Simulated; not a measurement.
**HgF2: single points about a listed cell**

A set of self-consistent runs on HgF2 under moves of single atoms, random distortions, further strains and shifts, other functionals, to map its energy surface near the listed cell.

Method: DFT PBEsol, scalar-relativistic, plane waves, PAW.

1 further run of the same task is left out (set aside as unsound or not needed).

**1. The structure to begin with**

It takes space group Fm-3m (No. 225, cubic). Conventional cell: a = 5.540 Å, b = 5.540 Å, c = 5.540 Å, α = 90.00°, β = 90.00°, γ = 90.00°. Around Hg (site symmetry m-3m) lie 8 F at 2.40 Å. F (site symmetry -43m) is surrounded by 4 Hg at 2.40 Å.

As a file:

```
CELL_PARAMETERS angstrom
0.00000 2.77000 2.77000
2.77000 0.00000 2.77000
2.77000 2.77000 0.00000
ATOMIC_POSITIONS crystal
Hg 0.00000 0.00000 0.00000
F 0.25000 0.25000 0.25000
F 0.75000 0.75000 0.75000
```

The structure comes from the Crystallography Open Database.

**2. A distortion that keeps the symmetry**

Against the listed cell: strain xx, yy, zz, yz, xz, xy = +4.5, +4.5, +4.5, +0.0, +0.0, +0.0 %.

The input, input.yaml:

```yaml
crystal:
  lattice:
    - [0.0, 2.8957026, 2.8957026]
    - [2.8957026, 0.0, 2.8957026]
    - [2.8957026, 2.8957026, 0.0]
  atoms:
    - { symbol: Hg, position: [0.0, 0.0, 0.0] }
    - { symbol: F, position: [0.25, 0.25, 0.25] }
    - { symbol: F, position: [0.75, 0.75, 0.75] }
basis:
  ecutwfc: 420
kpoints:
  mp_grid: { grid: [8, 8, 8] }
hamiltonian:
  xc: pbesol
scf:
  occupations: { method: gaussian, width: 0.02 }
output:
  forces: true
  stress: true
  eigenvalues: true
```

Launch:

```
> dft run input.yaml --threads 1 --pin off --max-ram 1331MiB --backend cpu --events-out ev --progress --plain --runs-dir out
```

What it wrote, cut to the lines that bear on the results:

```text
Warning: RAYON_NUM_THREADS=1 ignored (pool sized by the plan → 1); use --threads N
[...]
Pseudopotentials: kind: paw
Pseudopotential: Hg, paw, valence charge 20, recommended cutoff 420 eV (normal), Hg.paw
Pseudopotential: F, paw, valence charge 7, recommended cutoff 420 eV (normal), F.paw
Functional definition: PBEsol
[...]
Crystal: 3 atoms, lattice volume = 48.561 Å³
Basis set: ecut = 420 eV, 941 PW (Γ), exchange–correlation on 60×60×60 points (8 copies of the dense FFT grid, shifted against one another)
Bands: 21, of which v1, the nominal top of the filled ones, is band 17 counted from 1 (16 counted from 0)
Symmetry: 48 space group operations
Space group: Fm-3m (ITA 225), of the structure as read, at distance tolerance 3.6e-5 Å
k-points: 29 of 512
[...]
SCF iter   1: F=—  HF=-15267.337860 eV  |F-HF|=—  |Δ(HF+E_count)|=         —  Δρ=1.71e-2  dr2=9.88e-2  ethr=1.77e-3  ⟨swp⟩=5.1  Hψ=2574  notcnv=0
[...]
SCF iter   6: F=-15267.313768 eV  HF=-15267.313768 eV  |F-HF|=2.73e-8  |Δ(HF+E_count)|=   8.05e-9  Δρ=5.31e-6  dr2=3.02e-9  ethr=2.94e-10  ⟨swp⟩=5.0  Hψ=2554  notcnv=0
[...]
SCF converged after 6 iterations
Free energy (F): -15267.313768 eV
[...]
E sigma→0 (E₀):  -15267.313768 eV
Fermi energy:    5.008680 eV
[...]
--- Forces (eV/Å), atoms counted from 1 ---
  atom   1  Hg    -0.00000000     0.00000000     0.00000000
  atom   2  F     -0.00000000    -0.00000000    -0.00000000
  atom   3  F     -0.00000000    -0.00000000     0.00000000
[...]
--- Stress (GPa, compression-positive) ---
       -9.658620      -0.000000       0.000000
        0.000000      -9.658620      -0.000000
        0.000000       0.000000      -9.658620
  P = ⅓ Tr σ = -9.6586 GPa (-96.586 kbar)
--- Band table (eV; the first three rows and the last of 29) ---
  k-point 0: bands = ["-106.6067", "-55.0648", "-55.0648", "-55.0648", "-15.4919", "-14.8395", "0.2306", "0.2306", "0.2306", "1.4983", "1.4983", "3.7073", "3.7073", "3.7073", "4.5797", "4.5797", "4.5797", "5.3707", "15.9837", "15.9837", "15.9837"]
[...]
```

Run time: 4 s. Hardware: 1 thread of an x86-64 CPU, shared host; peak memory 0.34 GiB.

**3. Variant: mp_grid.grid [6, 6, 6], scf.algorithm density_mixing, accuracy high**

Edit input.yaml of step 2 so:

```diff
@@ -12,3 +12,3 @@
 kpoints:
-  mp_grid: { grid: [8, 8, 8] }
+  mp_grid: { grid: [6, 6, 6] }
 hamiltonian:
@@ -17,5 +17,7 @@
   occupations: { method: gaussian, width: 0.02 }
+  algorithm: density_mixing
 output:
   forces: true
+  eigenvalues: true
   stress: true
-  eigenvalues: true
+accuracy: high
```

Launch:

```
> dft run input.yaml --threads 1 --pin off --max-ram 1331MiB --backend cpu --events-out ev --progress --plain --runs-dir out
```

What it wrote, cut to the lines that bear on the results:

```text
Warning: RAYON_NUM_THREADS=1 ignored (pool sized by the plan → 1); use --threads N
[...]
[... 4 set-up lines as earlier in the session ...]
[...]
Crystal: 3 atoms, lattice volume = 48.561 Å³
Basis set: ecut = 420 eV, 941 PW (Γ), exchange–correlation on 64×64×64 points (8 copies of the dense FFT grid, shifted against one another)
Bands: 21, of which v1, the nominal top of the filled ones, is band 17 counted from 1 (16 counted from 0)
[... 2 set-up lines as earlier in the session ...]
k-points: 16 of 216
[...]
SCF iter   1: F=—  HF=-15267.337490 eV  |F-HF|=—  |Δ(HF+E_count)|=         —  Δρ=1.71e-2  dr2=9.82e-2  ethr=1.77e-3  ⟨swp⟩=5.1  Hψ=1423  notcnv=0
[...]
SCF iter   8: F=-15267.313533 eV  HF=-15267.313533 eV  |F-HF|=7.28e-12  |Δ(HF+E_count)|=  2.07e-10  Δρ=9.44e-8  dr2=2.05e-12  ethr=1.00e-12  ⟨swp⟩=4.1  Hψ=1132  notcnv=0
[...]
SCF converged after 8 iterations
Free energy (F): -15267.313533 eV
[...]
E sigma→0 (E₀):  -15267.313533 eV
Fermi energy:    5.002223 eV
[...]
--- Forces (eV/Å), atoms counted from 1 ---
  atom   1  Hg    -0.00000000     0.00000000    -0.00000000
  atom   2  F     -0.00000000     0.00000000    -0.00000000
  atom   3  F     -0.00000000     0.00000000    -0.00000000
[...]
--- Stress (GPa, compression-positive) ---
       -9.660931       0.000000       0.000000
       -0.000000      -9.660931      -0.000000
       -0.000000      -0.000000      -9.660931
  P = ⅓ Tr σ = -9.6609 GPa (-96.609 kbar)
--- Band table (eV; the first three rows and the last of 16) ---
  k-point 0: bands = ["-106.6069", "-55.0651", "-55.0651", "-55.0651", "-15.4914", "-14.8390", "0.2306", "0.2306", "0.2306", "1.4981", "1.4981", "3.7078", "3.7078", "3.7078", "4.5799", "4.5799", "4.5799", "5.3707", "15.9837", "15.9837", "15.9837"]
[...]
```

Wall time 3.2 s (1 thread of an x86-64 CPU, shared host); peak memory 0.31 GiB.

| run | ending | energy change | pressure (GPa) | gap (eV) | force (eV/Å) | cycles | time |
| --- | --- | --- | --- | --- | --- | --- | --- |
| step 2 | converged | 0 | -9.7 | 0.72 | 0.00 | 6 | 4 s |
| variant | converged | +0.1 meV/atom | -9.7 | 0.74 | 0.00 | 8 | 3.2 s |

Changing the k-point mesh, solver and accuracy level hardly moves the energy: +0.1 meV/atom.

**4. A change within a subgroup**


Edit input.yaml of step 2 so:

```diff
@@ -2,5 +2,5 @@
   lattice:
-    - [0.0, 2.8957026, 2.8957026]
-    - [2.8957026, 0.0, 2.8957026]
-    - [2.8957026, 2.8957026, 0.0]
+    - [0.0, 2.6885066, 2.7716066]
+    - [2.7716066, 0.0, 2.7716066]
+    - [2.7716066, 2.6885066, 0.0]
   atoms:
@@ -21 +21,2 @@
   eigenvalues: true
+  populations: true
```

Launch:

```
> dft run input.yaml --threads 1 --pin off --max-ram 1331MiB --backend cpu --events-out ev --progress --plain --runs-dir out
```

What it wrote, cut to the lines that bear on the results:

```text
Warning: RAYON_NUM_THREADS=1 ignored (pool sized by the plan → 1); use --threads N
[...]
[... 4 set-up lines as earlier in the session ...]
[...]
Crystal: 3 atoms, lattice volume = 41.305 Å³
Basis set: ecut = 420 eV, 829 PW (Γ), exchange–correlation on 54×54×54 points (8 copies of the dense FFT grid, shifted against one another)
Bands: 21, of which v1, the nominal top of the filled ones, is band 17 counted from 1 (16 counted from 0)
Symmetry: 16 space group operations
Space group: I4/mmm (ITA 139), of the structure as read, at distance tolerance 3.5e-5 Å
k-points: 59 of 512
[...]
SCF iter   1: F=—  HF=-15267.525397 eV  |F-HF|=—  |Δ(HF+E_count)|=         —  Δρ=1.63e-2  dr2=7.17e-2  ethr=1.77e-3  ⟨swp⟩=5.1  Hψ=5242  notcnv=0
[...]
SCF converged after 6 iterations
Free energy (F): -15267.506585 eV
[...]
E sigma→0 (E₀):  -15267.506585 eV
Fermi energy:    7.789865 eV
[...]
--- Forces (eV/Å), atoms counted from 1 ---
  atom   1  Hg    -0.00000000     0.00000000    -0.00000000
  atom   2  F      0.00000000     0.00000000     0.00000000
  atom   3  F      0.00000000     0.00000000    -0.00000000
[...]
--- Stress (GPa, compression-positive) ---
        2.244034       0.000000       0.000000
        0.000000       4.616871       0.000000
        0.000000       0.000000       2.244034
  P = ⅓ Tr σ = 3.0350 GPa (30.350 kbar)
--- Band table (eV; the first three rows and the last of 59) ---
  k-point 0: bands = ["-103.9283", "-52.4132", "-52.4075", "-52.4075", "-13.8747", "-12.8548", "1.9638", "1.9664", "1.9664", "4.0173", "4.0565", "5.6352", "5.6352", "5.8803", "7.3338", "7.4051", "7.4051", "8.1742", "19.0455", "19.1119", "19.1119"]
[...]
--- Löwdin populations: 3 sites ---
  site symbol       q [e]
     0     Hg     18.5747
     1      F      7.6399
     2      F      7.6399
  spilling = 0.004281 (of n_electrons = 34.000000)
```

Wall time 6.9 s (1 thread of an x86-64 CPU, shared host); peak memory 0.35 GiB.

By site:

| atom | Löwdin electrons |
| --- | --- |
| Hg1 | 18.57 |
| F2 | 7.64 |
| F3 | 7.64 |

**5. A further run, with the input changed**

Edit input.yaml of step 4 so:

```diff
@@ -6,3 +6,3 @@
   atoms:
-    - { symbol: Hg, position: [0.0, 0.0, 0.0] }
+    - { symbol: Hg, position: [0.0, 0.0, 0.0], spin: 2.0 }
     - { symbol: F, position: [0.25, 0.25, 0.25] }
@@ -17,6 +17,6 @@
   occupations: { method: gaussian, width: 0.02 }
+  max_iter: 80
 output:
   forces: true
+  eigenvalues: true
   stress: true
-  eigenvalues: true
-  populations: true
```

Launch:

```
> dft run input.yaml --threads 1 --pin off --max-ram 1331MiB --backend cpu --events-out ev --progress --plain --runs-dir out
```

What it wrote:

```text
Error: inconsistent input (magnetization.spin_polarized): false but per-atom `spin:`, `per_species`, `initial_magnetization`, `magnetic_field`, or `spin_locking` is set
```

Wall time 0.03 s (1 thread, shared host); peak memory 0.04 GiB.

**6. What went wrong**

The program refused the input before any cycle. It says: «inconsistent input (magnetization.spin_polarized): false but per-atom `spin:`, `per_species`, `initial_magnetization`, `magnetic_field`, or `spin_locking` is set»

Moments need two spin channels, and the input asks for one.

The cure: make the spin settings agree.

**7. One atom moved**

The change: atom 3 (F) moved by 0.04 Å.

The input, input.yaml:

```yaml
crystal:
  lattice:
    - [0.0, 2.77, 2.77]
    - [2.77, 0.0, 2.77]
    - [2.77, 2.77, 0.0]
  atoms:
    - { symbol: Hg, position: [0.0, 0.0, 0.0] }
    - { symbol: F, position: [0.25, 0.25, 0.25] }
    - { symbol: F, position: [0.7581227437, 0.7418772563, 0.7581227437] }
basis:
  ecutwfc: 420
kpoints:
  mp_grid: { grid: [8, 8, 8] }
hamiltonian:
  xc: pbesol
scf:
  occupations: { method: gaussian, width: 0.02 }
output:
  forces: true
  stress: true
  eigenvalues: true
```

Launch:

```
> dft run input.yaml --threads 1 --pin off --max-ram 1331MiB --backend cpu --events-out ev --progress --plain --runs-dir out
```

What it wrote, cut to the lines that bear on the results:

```text
Warning: RAYON_NUM_THREADS=1 ignored (pool sized by the plan → 1); use --threads N
[...]
[... 4 set-up lines as earlier in the session ...]
[...]
Crystal: 3 atoms, lattice volume = 42.508 Å³
Basis set: ecut = 420 eV, 869 PW (Γ), exchange–correlation on 54×54×54 points (8 copies of the dense FFT grid, shifted against one another)
Bands: 21, of which v1, the nominal top of the filled ones, is band 17 counted from 1 (16 counted from 0)
Symmetry: 4 space group operations
Space group: Imm2 (ITA 44), of the structure as read, at distance tolerance 3.5e-5 Å
k-points: 95 of 512 (time reversal used)
[...]
SCF iter   1: F=—  HF=-15267.540548 eV  |F-HF|=—  |Δ(HF+E_count)|=         —  Δρ=1.64e-2  dr2=7.56e-2  ethr=1.77e-3  ⟨swp⟩=5.1  Hψ=8479  notcnv=0
[...]
SCF iter   6: F=-15267.520929 eV  HF=-15267.520929 eV  |F-HF|=3.23e-8  |Δ(HF+E_count)|=   7.45e-8  Δρ=1.17e-5  dr2=4.15e-8  ethr=2.94e-10  ⟨swp⟩=5.0  Hψ=8121  notcnv=0
[...]
SCF converged after 6 iterations
Free energy (F): -15267.520929 eV
[...]
E sigma→0 (E₀):  -15267.520929 eV
Fermi energy:    7.265940 eV
[...]
--- Forces (eV/Å), atoms counted from 1 ---
  atom   1  Hg     0.00000000     0.09076501    -0.00000000
  atom   2  F      0.00000000     0.04153702     0.00000000
  atom   3  F     -0.00000000    -0.13225620    -0.00000000
[...]
--- Stress (GPa, compression-positive) ---
       -0.023441       0.000000       0.044574
       -0.000000       0.023714       0.000000
        0.044574       0.000000      -0.023441
  P = ⅓ Tr σ = -0.0077 GPa (-0.077 kbar)
--- Band table (eV; the first three rows and the last of 95) ---
  k-point 0: bands = ["-104.4296", "-52.9071", "-52.9057", "-52.9048", "-14.1797", "-13.2369", "1.6023", "1.6450", "1.6885", "3.5616", "3.5641", "5.2985", "5.3387", "5.3587", "6.8012", "6.8411", "6.8869", "7.6449", "18.4716", "18.5061", "18.5499"]
[...]
```

Wall time 14 s (1 thread of an x86-64 CPU, shared host); peak memory 0.39 GiB.

(Continued in part 2 of 2.)
